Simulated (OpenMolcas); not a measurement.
# Os²⁺ among point charges: CASSCF and CASPT2 levels and susceptibility

Aim: the splitting of the states of Os²⁺ in the field of 4 point charges, its lowest levels with spin-orbit coupling and its magnetic susceptibility.

The numbers are computed with OpenMolcas 26.06 (state-averaged CASSCF and CASPT2, spin-orbit coupling by RASSI with atomic mean-field integrals), except any that are marked as measured or tabulated.

## 1. What is computed

| Property | Result |
| --- | --- |
| Species | Os²⁺ (osmium, Z = 76, 74 electrons) |
| Basis | ANO-RCC-VDZP [7s6p4d2f1g], 68 functions |
| Scalar Hamiltonian | DKH2, point nucleus |
| Inactive shells | 1s 2s 2p 3s 3p 3d 4s 4p 4d 4f 5s 5p |
| Active space | 6 electrons in 5 orbitals (5d) |
| Some configurations of this space | 5d6 |
| Orbitals | optimised for each spin and parity, averaged over all roots |

The outer shells:

5d6
```
5d [↑↓][↑ ][↑ ][↑ ][↑ ]
```

The ion sits among 4 point charges of -0.98 e arranged as a tetrahedron (Td), 2.05 Å from the ion.

The work runs as a chain of OpenMolcas steps in one folder; each step below is one input file. Labels, J, g values, rates, χT and fits are worked out afterwards by a script from the matrices that RASSI stores.

## 2. Basis and integrals

File a.inp:

```
&GATEWAY
Coord
1

Os 0.0 0.0 0.0
Basis=ANO-RCC-VDZP
Group=NoSym
NoMove
AngMom=0.0 0.0 0.0
AMFI
XField
4 Angstrom 0
1.183568 1.183568 1.183568 -0.980000
1.183568 -1.183568 -1.183568 -0.980000
-1.183568 1.183568 -1.183568 -0.980000
-1.183568 -1.183568 1.183568 -0.980000
&SEWARD
```

On the command line:

```
$ OMP_NUM_THREADS=1 MOLCAS_MEM=1689 MOLCAS_PROJECT=a pymolcas a.inp > a.log
```

What it wrote:

```text
Basis set label: OS.ANO-RCC...7S6P4D2F1G.

      Electronic valence basis set:
      ------------------
      Associated Effective Charge  76.000000 au
      Associated Actual Charge     76.000000 au
      Nuclear Model: Point charge

      Shell  nPrim  nBasis  Cartesian Spherical Contaminant
         s      24       7        X
         p      21       6        X
         d      15       4                 X
         f      11       2                 X
         g       4       1                 X
                  Relativistic Douglas-Kroll-Hess integrals:
                    - DKH order of Hamiltonian: 2
                    - DKH order of Properties : 0
                  Atomic mean-field integrals
```

## 3. CASSCF: quintets, 5 roots

File a.inp:

```
&RASSCF
FileOrb=start.orb
Symmetry=1
Spin=5
nActEl=6 0 0
Inactive=34
Ras2=5
CIRoot=5 5 1
SDav=5
CIMx=300
Iter=120 100
PrWF=0.3
OrbListing=Nothing
MaxOrb=0
>>> COPY $Project.JobIph JOB001
```

On the command line:

```
$ OMP_NUM_THREADS=1 MOLCAS_MEM=1689 MOLCAS_PROJECT=a pymolcas a.inp > a.log
```

start.orb holds the contracted functions of the basis, ordered by shell, or the orbitals of the step before.

What it wrote (excerpt; [...] marks lines left out):

```text
[...]
      Number of active orbitals                  5
[...]
      Spin quantum number                      2.0
[...]
      Active orbitals                            5
[...]
      Number of CSFs                             5
      Number of root(s) required                 5
[...]
      Convergence after 11 iterations
[...]
      Natural orbitals and occupation numbers for root  1
      sym 1:   1.000000   1.000000   1.000000   1.000000   2.000000
      Natural orbitals and occupation numbers for root  2
      sym 1:   1.000000   1.000000   2.000000   1.000000   1.000000
      Natural orbitals and occupation numbers for root  3
      sym 1:   1.000000   2.000000   1.000000   1.000000   1.000000
::    RASSCF root number  1 Total energy: -17238.79679395
::    RASSCF root number  2 Total energy: -17238.79679395
::    RASSCF root number  3 Total energy: -17238.78375071
::    RASSCF root number  4 Total energy: -17238.78375071
::    RASSCF root number  5 Total energy: -17238.78375071
```

## 4. Reference wave functions, triplets, 45 roots

File a.inp:

```
&RASSCF
FileOrb=start.orb
Symmetry=1
Spin=3
nActEl=6 0 0
Inactive=34
Ras2=5
CIRoot=45 45 1
SDav=45
CIMx=300
Iter=120 100
PrWF=0.3
OrbListing=Nothing
MaxOrb=0
>>> COPY $Project.JobIph JOB002
```

On the command line:

```
$ OMP_NUM_THREADS=1 MOLCAS_MEM=1689 MOLCAS_PROJECT=a pymolcas a.inp > a.log
```

What it wrote (excerpt; [...] marks lines left out):

```text
[...]
      Number of active orbitals                  5
[...]
      Spin quantum number                      1.0
[...]
      Active orbitals                            5
[...]
      Number of CSFs                            45
      Number of root(s) required                45
[...]
      Convergence after  9 iterations
[...]
      Natural orbitals and occupation numbers for root  1
      sym 1:   1.006254   0.996561   1.907732   0.315331   1.774123
      Natural orbitals and occupation numbers for root  2
      sym 1:   0.306502   1.796568   1.014216   0.989304   1.893410
      Natural orbitals and occupation numbers for root  3
      sym 1:   0.305856   1.010003   1.800685   0.993284   1.890172
::    RASSCF root number  1 Total energy: -17238.73135246
::    RASSCF root number  2 Total energy: -17238.73135246
::    RASSCF root number  3 Total energy: -17238.73135246
[...]
::    RASSCF root number 27 Total energy: -17238.69596248
::    RASSCF root number 28 Total energy: -17238.69376935
::    RASSCF root number 29 Total energy: -17238.69376935
::    RASSCF root number 30 Total energy: -17238.69376935
```

## 5. CASSCF: singlets, 50 roots

File a.inp:

```
&RASSCF
FileOrb=start.orb
Symmetry=1
Spin=1
nActEl=6 0 0
Inactive=34
Ras2=5
CIRoot=50 50 1
SDav=50
CIMx=300
Iter=120 100
PrWF=0.3
OrbListing=Nothing
MaxOrb=0
>>> COPY $Project.JobIph JOB003
```

On the command line:

```
$ OMP_NUM_THREADS=1 MOLCAS_MEM=1689 MOLCAS_PROJECT=a pymolcas a.inp > a.log
```

What it wrote (excerpt; [...] marks lines left out):

```text
[...]
      Number of active orbitals                  5
[...]
      Spin quantum number                      0.0
[...]
      Active orbitals                            5
[...]
      Number of CSFs                            50
      Number of root(s) required                50
[...]
      Convergence after  8 iterations
[...]
      Natural orbitals and occupation numbers for root  1
      sym 1:   0.500378   1.769003   0.982426   1.725966   1.022227
      Natural orbitals and occupation numbers for root  2
      sym 1:   0.687595   1.725966   1.169642   0.647794   1.769003
      Natural orbitals and occupation numbers for root  3
      sym 1:   0.358964   1.784364   0.729612   1.249498   1.877562
::    RASSCF root number  1 Total energy: -17238.69531644
::    RASSCF root number  2 Total energy: -17238.69531644
::    RASSCF root number  3 Total energy: -17238.69463889
[...]
::    RASSCF root number 27 Total energy: -17238.64588976
::    RASSCF root number 28 Total energy: -17238.64588976
::    RASSCF root number 29 Total energy: -17238.63277854
::    RASSCF root number 30 Total energy: -17238.63277854
```

## 6. State interaction with spin-orbit coupling

File a.inp:

```
&RASSI
NrOfJobIphs=3 5 45 50
1 2 3 4 5
1 2 3 4 5 6 7 8 9 10 11 12 13 14 15 16 17 18 19 20 21 22 23 24 25 26 27
28 29 30 31 32 33 34 35 36 37 38 39 40 41 42 43 44 45
1 2 3 4 5 6 7 8 9 10 11 12 13 14 15 16 17 18 19 20 21 22 23 24 25 26 27
28 29 30 31 32 33 34 35 36 37 38 39 40 41 42 43 44 45 46 47 48 49 50
IphNames
JOB001
JOB002
JOB003
EJob
SpinOrbit
DIPRint=1.0
SOCoupling=1000.0
Subsets=2
Property=9
'ANGMOM' 1 'ANGMOM' 2 'ANGMOM' 3 'MLTPL  1' 1 'MLTPL  1' 2 'MLTPL  1' 3
'AMFI' 1 'AMFI' 2 'AMFI' 3
SOProperty=3
'ANGMOM' 1 'ANGMOM' 2 'ANGMOM' 3
```

What it wrote (excerpt; [...] marks lines left out):

```text
SPIN-FREE ENERGIES:
  (Shifted by EMIN (a.u.) =     -17238.7967939527)
 SF State       Relative EMIN(au)   Rel lowest level(eV)    D:o, cm**(-1)      L_eff
     1             0.0000000000        0.0000000000              0.0000         2.0
     2             0.0000000000        0.0000000000              0.0000         2.0
     3             0.0130432393        0.3549246217           2862.6601         2.0
     4             0.0130432393        0.3549246217           2862.6601         2.0
     5             0.0130432393        0.3549246217           2862.6601         2.0
     6             0.0654414968        1.7807538469          14362.7484         4.5
     7             0.0654414968        1.7807538469          14362.7484         4.5
     8             0.0654414968        1.7807538469          14362.7484         4.5
     9             0.0722814842        1.9668793863          15863.9521         4.9
    10             0.0722814842        1.9668793863          15863.9521         4.9
[...]
Eigenvalues of complex Hamiltonian:
   -----------------------------------
  (Shifted by EMIN (a.u.) =     -17238.7967939527)
 SO State       Relative EMIN(au)   Rel lowest level(eV)    D:o, cm**(-1)     J-value
     1            -0.0227813841        0.0000000000              0.0000         3.1
     2            -0.0219487061        0.0226583240            182.7517         2.2
     3            -0.0219487061        0.0226583240            182.7517         3.7
     4            -0.0219487061        0.0226583240            182.7517         3.3
     5            -0.0215462939        0.0336085159            271.0710         2.9
     6            -0.0215462939        0.0336085160            271.0710         3.3
     7            -0.0192691250        0.0955734393            770.8518         3.0
     8            -0.0192691250        0.0955734393            770.8518         3.2
     9            -0.0192691250        0.0955734393            770.8518         3.2
    10            -0.0055060901        0.4700846984           3791.4888         2.4
    11            -0.0007690304        0.5989866581           4831.1532         2.3
[...]
```

These steps: 26 s of run time, 1 thread, shared host.

States without spin-orbit coupling:

```tsv
state	degeneracy	E (cm-1)	free-ion L (%)
5E	2	0	D (100)
5T2	3	2863	D (100)
3T1	3	14363	H (72)
3E	2	15864	H (97)
3T2	3	16928	H (70)
3T1	3	16943	H (44)
3A2	1	18651	F (100)
3T1	3	18923	H (65)
3A1	1	19569	G (100)
3T2	3	19680	F (61)
3E	2	20532	G (93)
3T1	3	20971	G (66)
3T1	3	22130	F (40)
1E	2	22272	I (89)
1T2	3	22420	I (71)
3T2	3	22611	G (87)
1A2	1	23823	I (100)
1T2	3	24120	G (54)
1A1	1	24530	I (54)
1T1	3	24763	I (61)
3E	2	25673	D (96)
1T2	3	26193	I (83)
3T2	3	26637	D (97)
1E	2	26822	G (94)
```

With spin-orbit coupling:

```
E (cm-1)  Degeneracy  Label  2S+1
     0.0           1     A1     5
   182.8           3     T1     5
   271.1           2      E     5
   770.9           3     T2     5
    3791           1     A2     5
    4831           3     T2     5
    5772           2      E     5
    6173           3     T1     5
    6831           3     T2     5
    8413           3     T1     5
    8790           1     A1     5
   13996           3     T2     3
   15206           2      E     3
   15753           3     T1     3
   15943           1     A1     3
   17569           2      E     3
   17691           3     T2     3
   18064           3     T1     3
   18104           3     T2     3
   18286           3     T1     3
   18423           2      E     3
   18641           1     A1     3
   18702           1     A2     3
   19002           3     T2     3
```

The table of states holds 24 of 43 computed; the rest, higher up, is left out.

Powder χT (cm³ K/mol): 0.08 at 2 K, 0.20 at 5 K, 0.40 at 10 K, 0.81 at 20 K, 2.01 at 50 K, 3.51 at 100 K, 4.19 at 150 K, 4.49 at 200 K, 4.66 at 250 K, 4.77 at 300 K.

Orbitals of the lowest block (energies include the constant potential of the surroundings):

```tsv
shell	space	energy (hartree)	mean occupation	⟨r²⟩ (bohr²)
1s	inactive	-2723.4135	2.000	0.000402
2s	inactive	-479.6901	2.000	0.00656
2p	inactive	-419.5165	6.000	0.00546
3s	inactive	-113.7399	2.000	0.0428
3p	inactive	-95.6412	6.000	0.0435
3d	inactive	-74.4889	10.000	0.0364
4s	inactive	-24.9698	2.000	0.211
4p	inactive	-18.8937	6.000	0.239
4d	inactive	-11.0204	10.000	0.277
4f	inactive	-2.2549	14.000	0.372
5s	inactive	-3.6050	2.000	1.18
5p	inactive	-1.9430	6.000	1.56
5d	RAS2		6.000	3.57
```

(Part 1 of 2 ends here.)

Of two timed runs behind this, the shorter took 26 s of wall time and the longer 33 s, on one thread (processor not recorded).
